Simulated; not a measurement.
# C₂H₅BrOSi: a spread of methods and bases

How do the results and run time of C₂H₅BrOSi respond when the settings are drawn wide?

Computed with an electronic-structure code, Gaussian basis. Level: the settings change from run to run.

## Step 1: The molecule

The geometry comes from an earlier relaxation with PBE0-D4 in a triple-zeta def2 set; it is a stationary point, not always the lowest conformer.

SMILES `C=CO[SiH2]Br`, 10 atoms, charge 0, spin multiplicity 1.

Atoms are counted from 1 here; the program's logs count them from 0.

Bond lengths: C1–C2 1.322 Å, C1–H6 1.083 Å, C1–H7 1.081 Å, C2–O3 1.361 Å, C2–H8 1.089 Å, O3–Si4 1.639 Å, Si4–Br5 2.216 Å, Si4–H9 1.481 Å, Si4–H10 1.473 Å. Angles: C2–C1–H6 121.4°, C2–C1–H7 119.6°, H6–C1–H7 119.0°, C1–C2–O3 122.2°, C1–C2–H8 122.1°, O3–C2–H8 115.7°, C2–O3–Si4 125.8°, O3–Si4–Br5 111.0°, O3–Si4–H9 110.5°, O3–Si4–H10 106.1°, Br5–Si4–H9 106.6°, Br5–Si4–H10 109.0°, H9–Si4–H10 113.7°.

## Step 2: wB97/aug-cc-pVDZ

This run has atoms shaken by 0.15 Å, density fitting with cc-pVTZ-jkfit, a point charge of 1.00 e beside it, high accuracy.

in.yaml

```yaml
crystal:
  periodic: [false, false, false]
  atoms:
    - {symbol: C, position_ang: [-0.646813, -1.286865, 1.304334]}
    - {symbol: C, position_ang: [-0.570763, -0.424269, 0.370296]}
    - {symbol: O, position_ang: [0.461186, 0.256518, 0.396851]}
    - {symbol: Si, position_ang: [0.902751, 1.364151, -0.812620]}
    - {symbol: Br, position_ang: [0.892097, 0.728059, -2.729771]}
    - {symbol: H, position_ang: [-0.064527, -1.989940, 1.900340]}
    - {symbol: H, position_ang: [-1.682134, -1.997006, 1.097007]}
    - {symbol: H, position_ang: [-1.443277, -0.163428, -0.237524]}
    - {symbol: H, position_ang: [-0.367319, 2.155470, -0.613450]}
    - {symbol: H, position_ang: [2.044841, 2.135831, -0.058629]}
basis:
  gaussian: {orbitals: aug-cc-pVDZ, fitting: {mean_field: cc-pVTZ-jkfit}, point_charges: [{charge: 1.00, position_ang: [5.669, 0.629, 0.008]}]}
hamiltonian: {xc: {name: wB97}}
accuracy: high
```

On the command line:

```bash
dft run in.yaml --threads 4 --pin off --events-out ev --progress --plain --max-ram 10444MiB
```

Standard output:

```text
Functional definition: wB97
  name "wB97"
  cite "Chai & Head-Gordon, J. Chem. Phys. 128, 084106 (2008) doi:10.1063/1.2834918"
  cite "Becke, J. Chem. Phys. 107, 8554 (1997) doi:10.1063/1.475007"
  parameter omega = 0.4/bohr
  parameter cx1 = 1.13116
  parameter cx2 = -2.74915
  parameter cx3 = 12.0900
  parameter cx4 = -5.71642
  parameter css1 = -2.55352
  parameter css2 = 11.8926
  parameter css3 = -26.9452
  parameter css4 = 17.0927
  parameter cos1 = 3.99051
  parameter cos2 = -17.0066
  parameter cos3 = 1.07292
  parameter cos4 = 8.88211
  # The coefficients of nought are those of the uniform gas.
  exchange = spin_sum(e_x_unif_sr(omega)*poly(b97_u_x, 1, cx1, cx2, cx3, cx4)) + exact_x_lr(omega)
  correlation = spin_sum(e_c_pw_same_spin*poly(b97_u_same, 1, css1, css2, css3, css4))
      + integral(e_c_pw_opposite_spin*poly(b97_u_opposite, 1, cos1, cos2, cos3, cos4))
715 factors; integrals over basis functions are off by at most 2.4e-1 eV
715 factors; integrals over basis functions are off by at most 1.3e-2 eV
mean field evaluation 1: about -82122.3068 eV, gradient 5.0e1 eV
mean field evaluation 2: about -82122.6549 eV, gradient 5.2e1 eV
mean field evaluation 4: about -82127.7322 eV, gradient 2.5e0 eV
mean field evaluation 8: about -82127.7532 eV, gradient 1.4e-1 eV
mean field evaluation 16: about -82127.7533 eV, gradient 6.3e-5 eV
mean field -82127.75332645 eV, -3018.1392665563 hartree, gradient 4.3e-8 eV, S^2 0.000000; 0 other end points of the search recorded, 0 dependent functions left out
reference -82127.75332348 eV, -3018.1392664473 hartree; 37, 37 occupied and 140, 140 virtual orbitals, 715 factors
Total energy: -82127.75332348 eV, -3018.1392664473 hartree
```

Run time: 9.5 s. Hardware: 4 threads of Intel Xeon 6975P-C, shared host; peak memory 0.79 GiB.

## Step 3: PBE0-DH/pcseg-2

in.yaml

```yaml
crystal:
  periodic: [false, false, false]
  atoms:
    - {symbol: C, position_ang: [-0.658707, -1.603707, 1.223339]}
    - {symbol: C, position_ang: [-0.579807, -0.559495, 0.417024]}
    - {symbol: O, position_ang: [0.550956, 0.189313, 0.308224]}
    - {symbol: Si, position_ang: [0.813782, 1.375757, -0.791634]}
    - {symbol: Br, position_ang: [1.040282, 0.535780, -2.829543]}
    - {symbol: H, position_ang: [0.184929, -1.916147, 1.825581]}
    - {symbol: H, position_ang: [-1.582870, -2.160605, 1.286446]}
    - {symbol: H, position_ang: [-1.419420, -0.237398, -0.196362]}
    - {symbol: H, position_ang: [-0.341669, 2.300069, -0.841998]}
    - {symbol: H, position_ang: [2.075624, 2.025334, -0.397977]}
basis:
  gaussian: {orbitals: pcseg-2}
hamiltonian: {xc: {name: PBE0-DH}}
output: {forces: true}
```

Launched as before.

Standard output:

```text
Functional definition: PBE0-DH
  name "PBE0-DH"
  cite "Brémond & Adamo, J. Chem. Phys. 135, 024106 (2011) doi:10.1063/1.3604569"
  cite "Perdew, Burke & Ernzerhof, Phys. Rev. Lett. 77, 3865 (1996) doi:10.1103/PhysRevLett.77.3865"
  parameter a = 1/2
  parameter c = 1/8
  exchange = (1 - a)*pbe_x + a*exact_x
  correlation = (1 - c)*pbe_c + c*(mp2_os + mp2_ss)
1436 factors; integrals over basis functions are off by at most 1.1e-3 eV
mean field evaluation 1: about -82103.4628 eV, gradient 4.6e1 eV
mean field evaluation 2: about -82103.6055 eV, gradient 4.6e1 eV
mean field evaluation 4: about -82107.8674 eV, gradient 6.6e0 eV
mean field evaluation 8: about -82107.9466 eV, gradient 6.4e-1 eV
mean field evaluation 16: about -82107.9475 eV, gradient 3.0e-4 eV
mean field -82107.94749850 eV, -3017.4114158042 hartree, gradient 1.0e-5 eV, S^2 0.000000; 0 other end points of the search recorded, 0 dependent functions left out
17 core orbitals not correlated: weight in the atoms' cores, before any rotation towards them, 1.000 or more for the frozen orbitals, at most 0.000 for the correlated occupied ones
reference -82107.94752400 eV, -3017.4114167414 hartree; 20, 20 occupied and 200, 200 virtual orbitals, 1436 factors
second order -29.51649609 eV of doubles, -0.00000000 eV of singles
the calculation of the forces begins
Total energy: -82111.63708602 eV, -3017.5470056444 hartree
Atom 0 at    -0.658707    -1.603707     1.223339 Å, force     0.008491     0.029915    -0.022032 eV/Å
Atom 1 at    -0.579807    -0.559495     0.417024 Å, force    -0.004986    -0.018862     0.015550 eV/Å
Atom 2 at     0.550956     0.189313     0.308224 Å, force    -0.111270     0.102943    -0.172850 eV/Å
Atom 3 at     0.813782     1.375757    -0.791634 Å, force    -0.009475    -0.116518     0.102073 eV/Å
Atom 4 at     1.040282     0.535780    -2.829543 Å, force    -0.011677     0.054214     0.125870 eV/Å
Atom 5 at     0.184929    -1.916147     1.825581 Å, force    -0.132397     0.059936    -0.101869 eV/Å
Atom 6 at    -1.582870    -2.160605     1.286446 Å, force     0.140487     0.097269    -0.021071 eV/Å
Atom 7 at    -1.419420    -0.237398    -0.196362 Å, force     0.136107    -0.060070     0.110414 eV/Å
Atom 8 at    -0.341669     2.300069    -0.841998 Å, force     0.111474    -0.092394     0.009812 eV/Å
Atom 9 at     2.075624     2.025334    -0.397977 Å, force    -0.126753    -0.056434    -0.045898 eV/Å
Dipole moment:    -0.165612     0.139297     0.136337 e Å
```

It took 7.5 s on 4 threads of Intel Xeon 6975P-C, shared host; peak memory 0.79 GiB.

Largest force 0.230 eV/Å, dipole 1.23 D.

## Step 4: B2GP-PLYP/cc-pVDZ

Options: high accuracy.

Edit in.yaml of step 3 so:

```diff
@@ -14,4 +14,4 @@
 basis:
-  gaussian: {orbitals: pcseg-2}
-hamiltonian: {xc: {name: PBE0-DH}}
-output: {forces: true}
+  gaussian: {orbitals: cc-pVDZ}
+hamiltonian: {xc: {name: B2GP-PLYP}}
+accuracy: high
```

Same command.

Standard output:

```text
Functional definition: B2GP-PLYP
  name "B2GP-PLYP"
  cite "Karton, Tarnopolsky, Lamère, Schatz & Martin, J. Phys. Chem. A 112, 12868 (2008) doi:10.1021/jp801805p"
  cite "Becke, Phys. Rev. A 38, 3098 (1988) doi:10.1103/PhysRevA.38.3098"
  cite "Lee, Yang & Parr, Phys. Rev. B 37, 785 (1988) doi:10.1103/PhysRevB.37.785"
  parameter a = 0.65
  parameter c = 0.36
  exchange = (1 - a)*b88_x + a*exact_x
  correlation = (1 - c)*lyp_c + c*(mp2_os + mp2_ss)
2555 factors; integrals over basis functions are off by at most 4.6e-9 eV
mean field evaluation 1: about -82090.8196 eV, gradient 3.6e1 eV
mean field evaluation 2: about -82090.9358 eV, gradient 3.6e1 eV
mean field evaluation 4: about -82093.7958 eV, gradient 3.8e0 eV
mean field evaluation 8: about -82093.8294 eV, gradient 3.7e-1 eV
mean field evaluation 16: about -82093.8297 eV, gradient 1.3e-4 eV
mean field -82093.82968842 eV, -3016.8925958530 hartree, gradient 4.3e-8 eV, S^2 0.000000; 0 other end points of the search recorded, 0 dependent functions left out
17 core orbitals not correlated: weight in the atoms' cores, before any rotation towards them, 1.000 or more for the frozen orbitals, at most 0.000 for the correlated occupied ones
reference -82093.82970988 eV, -3016.8925966418 hartree; 20, 20 occupied and 75, 75 virtual orbitals, 2555 factors
second order -21.17226693 eV of doubles, -0.00000000 eV of singles
Total energy: -82101.45172598 eV, -3017.1727005669 hartree
```

Wall time 3.3 s (4 threads of Intel Xeon 6975P-C, shared host); peak memory 0.55 GiB.

## Step 5: SVWN5/def2-TZVP

This run has atoms shaken by 0.15 Å.

in.yaml

```yaml
crystal:
  periodic: [false, false, false]
  atoms:
    - {symbol: C, position_ang: [-0.583412, -1.505577, 1.192117]}
    - {symbol: C, position_ang: [-0.303694, -0.757827, 0.368168]}
    - {symbol: O, position_ang: [0.590784, 0.282661, 0.353029]}
    - {symbol: Si, position_ang: [0.713761, 1.620551, -0.830870]}
    - {symbol: Br, position_ang: [1.027246, 0.618657, -2.993018]}
    - {symbol: H, position_ang: [0.026804, -1.880580, 1.920830]}
    - {symbol: H, position_ang: [-1.286053, -2.214718, 1.202484]}
    - {symbol: H, position_ang: [-1.376489, -0.266087, -0.113094]}
    - {symbol: H, position_ang: [-0.349744, 2.406094, -0.592382]}
    - {symbol: H, position_ang: [2.193160, 2.025116, -0.547446]}
basis:
  gaussian: {orbitals: def2-TZVP}
hamiltonian: {xc: {name: SVWN5}}
```

Same command.

Standard output:

```text
Functional definition: SVWN5
  name "SVWN5"
  cite "Dirac, Proc. Camb. Phil. Soc. 26, 376 (1930) doi:10.1017/S0305004100016108"
  cite "Slater, Phys. Rev. 81, 385 (1951) doi:10.1103/PhysRev.81.385"
  cite "Vosko, Wilk & Nusair, Can. J. Phys. 58, 1200 (1980) doi:10.1139/p80-159"
  exchange = slater_x
  correlation = vwn5_c
1359 factors; their error is unknown
mean field evaluation 1: about -81949.0245 eV, gradient 8.3e1 eV
mean field evaluation 2: about -81854.6480 eV, gradient 1.9e2 eV
mean field evaluation 4: about -81961.7025 eV, gradient 3.1e1 eV
mean field evaluation 8: about -81963.6328 eV, gradient 3.5e-1 eV
mean field evaluation 16: about -81963.5885 eV, gradient 4.0e-4 eV
mean field -81963.58850418 eV, -3012.1063206131 hartree, gradient 7.0e-5 eV, S^2 0.000000; 0 other end points of the search recorded, 0 dependent functions left out
reference -81963.58854655 eV, -3012.1063221699 hartree; 37, 37 occupied and 171, 171 virtual orbitals, 1359 factors
Total energy: -81963.58854655 eV, -3012.1063221699 hartree
```

Run time: 0.6 s. Hardware: 4 threads of Intel Xeon 6975P-C, shared host; peak memory 0.27 GiB.

## Step 6: SVWN5/ANO-RCC-VTZP

Set apart from the defaults: density fitting with def2-universal-jkfit.

in.yaml

```yaml
crystal:
  periodic: [false, false, false]
  atoms:
    - {symbol: C, position_ang: [-0.658707, -1.603707, 1.223339]}
    - {symbol: C, position_ang: [-0.579807, -0.559495, 0.417024]}
    - {symbol: O, position_ang: [0.550956, 0.189313, 0.308224]}
    - {symbol: Si, position_ang: [0.813782, 1.375757, -0.791634]}
    - {symbol: Br, position_ang: [1.040282, 0.535780, -2.829543]}
    - {symbol: H, position_ang: [0.184929, -1.916147, 1.825581]}
    - {symbol: H, position_ang: [-1.582870, -2.160605, 1.286446]}
    - {symbol: H, position_ang: [-1.419420, -0.237398, -0.196362]}
    - {symbol: H, position_ang: [-0.341669, 2.300069, -0.841998]}
    - {symbol: H, position_ang: [2.075624, 2.025334, -0.397977]}
basis:
  gaussian: {orbitals: ANO-RCC-VTZP, fitting: {mean_field: def2-universal-jkfit}}
hamiltonian: {xc: {name: SVWN5}}
```

Same command.

Standard output:

```text
Functional definition: SVWN5
  name "SVWN5"
  cite "Dirac, Proc. Camb. Phil. Soc. 26, 376 (1930) doi:10.1017/S0305004100016108"
  cite "Slater, Phys. Rev. 81, 385 (1951) doi:10.1103/PhysRev.81.385"
  cite "Vosko, Wilk & Nusair, Can. J. Phys. 58, 1200 (1980) doi:10.1139/p80-159"
  exchange = slater_x
  correlation = vwn5_c
711 factors; integrals over basis functions are off by at most 5.7e-1 eV
mean field evaluation 1: about -82845.3191 eV, gradient 7.0e1 eV
mean field evaluation 2: about -82802.5345 eV, gradient 1.5e2 eV
mean field evaluation 4: about -82854.7036 eV, gradient 2.1e1 eV
mean field evaluation 8: about -82855.6976 eV, gradient 1.5e-1 eV
mean field evaluation 16: about -82855.6970 eV, gradient 3.7e-5 eV
mean field -82855.69699440 eV, -3044.8907029355 hartree, gradient 3.7e-5 eV, S^2 0.000000; 0 other end points of the search recorded, 0 dependent functions left out
reference -82855.69705201 eV, -3044.8907050529 hartree; 37, 37 occupied and 200, 200 virtual orbitals, 711 factors
Total energy: -82855.69705201 eV, -3044.8907050529 hartree
Relativity: scalar
```

Wall time 1.4 s (4 threads of Intel Xeon 6975P-C, shared host); peak memory 0.4 GiB.

(Continued in part 2 of 2.)
